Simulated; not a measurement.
**NbN: stress in a strained cell**

NbN is deformed so: z strained by -1 % at fixed volume. What stress and forces result, by LAPW, PAW and all-electron datasets made for the crystal?

Computed with an electronic-structure code (DFT PBE, scalar-relativistic, unless a step's input says otherwise).

## (1) The system as given

The structure is cubic, space group Fm-3m (No. 225). The conventional cell has a = 4.389 Å, b = 4.389 Å, c = 4.389 Å, α = 90.00°, β = 90.00°, γ = 90.00°. Nb (site symmetry m-3m) is surrounded by 6 N at 2.19 Å. N (site symmetry m-3m) has 6 Nb at 2.19 Å as nearest neighbours.

As a file:

```
Nb N
1.0
     0.00000    2.19450    2.19450
     2.19450    0.00000    2.19450
     2.19450    2.19450    0.00000
Nb N
1 1
Direct
  0.50000 0.50000 0.50000
  0.00000 0.00000 0.00000
```

Atoms are numbered in the order of the input: Nb1, N2.

## (2) After the deformation

Space group Fm-3m before, I4/mmm after.

## (3) All-electron LAPW

Contents of input.yaml:

```yaml
crystal:
  lattice:
    - [0.0, 2.2055554857, 2.172555]
    - [2.2055554857, 0.0, 2.172555]
    - [2.2055554857, 2.2055554857, 0.0]
  atoms:
    - { symbol: Nb, position: [0.5, 0.5, 0.5] }
    - { symbol: "N", position: [0.0, 0.0, 0.0] }
kpoints:
  mp_grid: { grid: [14, 14, 14] }
scf:
  occupations: { method: fermi_dirac, width: 0.08 }
hamiltonian:
  xc: pbe
  pseudopotentials: { kind: all_electron, lapw: { basis_error: 0.001 } }
output:
  forces: true
  stress: true
  eigenvalues: true
```

The program printed (excerpt; [...] marks lines left out):

```text
LAPW: plane waves up to 9.183 Å⁻¹, error target 1.0e-3 eV per atom; small_component_spin mean_spin; N in spheres of 0.987 Å, 7 of its electrons in bands, Dirac shells []; Nb in spheres of 1.186 Å, 31 of its electrons in bands, Dirac shells []
[...]
Pseudopotentials: kind: all_electron
Pseudopotential: Nb, LAPW, valence charge 31, Koelling and Harmon's equation, gaussian nucleus
Pseudopotential: N, LAPW, valence charge 7, Koelling and Harmon's equation, gaussian nucleus
Functional definition: PBE
[...]
Crystal: 2 atoms, lattice volume = 21.137 Å³
Basis set: ecut = 321.3092424579832 eV, 283 PW (Γ), exchange–correlation at level 2
Bands: 23, of which v1, the nominal top of the filled ones, is band 19 counted from 1 (18 counted from 0)
Symmetry: 16 space group operations
Space group: I4/mmm (ITA 139), of the structure as read, at distance tolerance 2.8e-5 Å
k-points: 244 of 2744
[...]
SCF iter   1: F=—  HF=-105441.180619 eV  |F-HF|=—  |Δ(HF+E_count)|=         —  Δρ=1.68e-1  dr2=7.37e0  ethr=1.94e-2  ⟨swp⟩=2.0  Hψ=67597  notcnv=0
[...]
the basis was enlarged: its passes take 106.6 KiB over the memory plan, 1 of 1 planned eigensolver slots
[...]
SCF iter  10: F=-105437.772889 eV  HF=-105437.772889 eV  |F-HF|=5.52e-8  |Δ(HF+E_count)|=   2.18e-7  Δρ=1.33e-5  dr2=5.16e-8  ethr=1.72e-9  ⟨swp⟩=2.0  Hψ=18425  notcnv=0
[...]
SCF converged after 10 iterations
Free energy (F): -105437.772889 eV
[...]
E sigma→0 (E₀):  -105437.762549 eV
Entropy (-TS):   -0.020680 eV (-10.340 meV/atom)
Fermi energy:    22.541196 eV
[...]
--- Forces (eV/Å), atoms counted from 1 ---
  atom   1  Nb     0.00000000    -0.00000000    -0.00000000
  atom   2  N     -0.00000000     0.00000000    -0.00000000
[...]
--- Stress (GPa, compression-positive) ---
        4.544296       0.000000      -0.000000
        0.000000       4.544296      -0.000000
       -0.000000      -0.000000      12.943094
  P = ⅓ Tr σ = 7.3439 GPa (73.439 kbar)
--- Band table (eV; the first three rows and the last of 244) ---
[...]
```

Wall time 51 s (1 thread, shared host).

Result: pressure 7.34 GPa; no gap.

## (4) PAW on the default files

input.yaml: that of step 3 with these lines changed.

```diff
@@ -14,3 +14,3 @@
   xc: pbe
-  pseudopotentials: { kind: all_electron, lapw: { basis_error: 0.001 } }
+  pseudopotentials: { kind: paw }
 output:
@@ -19 +19,2 @@
   eigenvalues: true
+  efg: { contact_densities: true }
```

The program printed (excerpt; [...] marks lines left out):

```text
Nb: output.efg is read without spin–orbit coupling, which moves field gradients at and beside such atoms by some per cent and up to a factor of two; PAW files take it under magnetization.noncollinear and magnetization.spin_orbit
[...]
Pseudopotentials: kind: paw
Pseudopotential: Nb, paw, valence charge 13, recommended cutoff 420 eV (normal)
Pseudopotential: N, paw, valence charge 5, recommended cutoff 420 eV (normal)
Functional definition: PBE
[...]
Crystal: 2 atoms, lattice volume = 21.137 Å³
Basis set: ecut = 420 eV, 411 PW (Γ), exchange–correlation on 48×48×48 points (8 copies of the dense FFT grid, shifted against one another)
Bands: 13, of which v1, the nominal top of the filled ones, is band 9 counted from 1 (8 counted from 0)
Symmetry: 16 space group operations
Space group: I4/mmm (ITA 139), of the structure as read, at distance tolerance 2.8e-5 Å
k-points: 244 of 2744
[...]
  atom   1  Nb     0.00000000     0.00000000    -0.00000000
  atom   2  N     -0.00000000     0.00000000     0.00000000
[...]
--- Stress (GPa, compression-positive) ---
        4.581526       0.000000      -0.000000
        0.000000       4.581526      -0.000000
       -0.000000      -0.000000      12.986037
  P = ⅓ Tr σ = 7.3830 GPa (73.830 kbar)
--- PAW observables at the nuclei: V_zz in 10²¹ V/m², potentials from the cell's mean, atoms counted from 1 ---
  atom   1  Nb V_zz =    -2.686088   η = 0.0000   by run symmetry: allowed
            electrostatic potential = -6145.613804 V   contact ρ = 540902.498176 e/Å³
  atom   2  N  V_zz =    -0.551906   η = 0.0000   by run symmetry: allowed
            electrostatic potential = -526.304840 V   contact ρ = 1414.471853 e/Å³
--- Band table (eV; the first three rows and the last of 244) ---
  k-point 0: bands = ["-35.7064", "-11.3718", "-11.3680", "-11.3680", "3.0330", "17.2969", "17.2969", "17.3691", "18.6003", "18.6003", "18.7691", "20.4466", "20.6021", "23.9480", "30.0402", "43.1526", "43.5160"]
[...]
```

Run time: 6.8 s. Hardware: 1 thread, shared host.

This run gives: pressure 7.38 GPa; no gap; Vzz Nb1 -2.69 (η = 0.00), N2 -0.55 (η = 0.00) (10²¹ V/m²).

## (5) Datasets made for this crystal

input.yaml: that of step 4 with these lines changed.

```diff
@@ -14,3 +14,3 @@
   xc: pbe
-  pseudopotentials: { kind: paw }
+  pseudopotentials: { kind: all_electron, datasets: crystal }
 output:
```

The program printed (excerpt; [...] marks lines left out):

```text
[...]
band count auto-derived: 15 (N_el = 18.0; filled up to band 9; 13 by the electrons, moments and atoms)
Nb: output.efg is read without spin–orbit coupling, which moves field gradients at and beside such atoms by some per cent and up to a factor of two; PAW files take it under magnetization.noncollinear and magnetization.spin_orbit
[...]
Pseudopotentials: kind: all_electron
Pseudopotential: Nb, paw, valence charge 13, recommended cutoff 360 eV (normal), Koelling and Harmon's equation, gaussian nucleus
Pseudopotential: N, paw, valence charge 5, recommended cutoff 360 eV (normal), Koelling and Harmon's equation, gaussian nucleus
Functional definition: PBE
[...]
Crystal: 2 atoms, lattice volume = 21.137 Å³
Basis set: ecut = 360 eV, 331 PW (Γ), exchange–correlation on 40×40×40 points (8 copies of the dense FFT grid, shifted against one another)
[...]
--- Forces (eV/Å), atoms counted from 1 ---
  atom   1  Nb     0.00000000    -0.00000000    -0.00000000
  atom   2  N     -0.00000000     0.00000000     0.00000000
[...]
--- Stress (GPa, compression-positive) ---
        4.542737       0.000000      -0.000000
        0.000000       4.542737      -0.000000
       -0.000000      -0.000000      12.942030
  P = ⅓ Tr σ = 7.3425 GPa (73.425 kbar)
--- PAW observables at the nuclei: V_zz in 10²¹ V/m², potentials from the cell's mean, atoms counted from 1 ---
  atom   1  Nb V_zz =    -2.760143   η = 0.0000   by run symmetry: allowed
            electrostatic potential = -6145.678768 V   contact ρ = 540962.348348 e/Å³
  atom   2  N  V_zz =    -0.552739   η = 0.0000   by run symmetry: allowed
            electrostatic potential = -526.341192 V   contact ρ = 1414.733835 e/Å³
--- Band table (eV; the first three rows and the last of 244) ---
  k-point 0: bands = ["-33.8231", "-9.4861", "-9.4826", "-9.4826", "4.9208", "19.1811", "19.1811", "19.2534", "20.4833", "20.4833", "20.6523", "22.3275", "22.4829", "25.8456"]
[...]
```

Run time: 24 s. Hardware: 1 thread, shared host.

In short: pressure 7.34 GPa; no gap; Vzz Nb1 -2.76 (η = 0.00), N2 -0.55 (η = 0.00) (10²¹ V/m²).

## (6) Side by side

Stress (GPa, compression positive):

| method | xx | yy | zz | yz | xz | xy |
| --- | --- | --- | --- | --- | --- | --- |
| LAPW | 4.54 | 4.54 | 12.94 | 0.00 | 0.00 | 0.00 |
| PAW | 4.58 | 4.58 | 12.99 | 0.00 | 0.00 | 0.00 |
| crystal datasets | 4.54 | 4.54 | 12.94 | 0.00 | 0.00 | 0.00 |

| method | pressure (GPa) | Vzz Nb1 (10²¹ V/m²) | Vzz N2 (10²¹ V/m²) | SCF cycles, all passes | time |
| --- | --- | --- | --- | --- | --- |
| LAPW | 7.34 | – | – | 10 | 51 s |
| PAW | 7.38 | -2.69 | -0.55 | 6 | 6.8 s |
| crystal datasets | 7.34 | -2.76 | -0.55 | 9 | 24 s |

## (7) Summary of results

| quantity | value |
| --- | --- |
| pressure | LAPW 7.34, PAW 7.38, crystal datasets 7.34 GPa |
| largest shear or deviatoric stress (LAPW) | 5.60 GPa |

What this shows: The largest part of the stress beyond the pressure is 5.60 GPa in size, in the zz component; the atoms are carried along and not relaxed. No run of the undeformed cell stands beside it, so the pressure holds what the given cell had before the change. PAW: stress within 0.04 GPa of LAPW. Crystal datasets: stress within 0.01 GPa of LAPW.
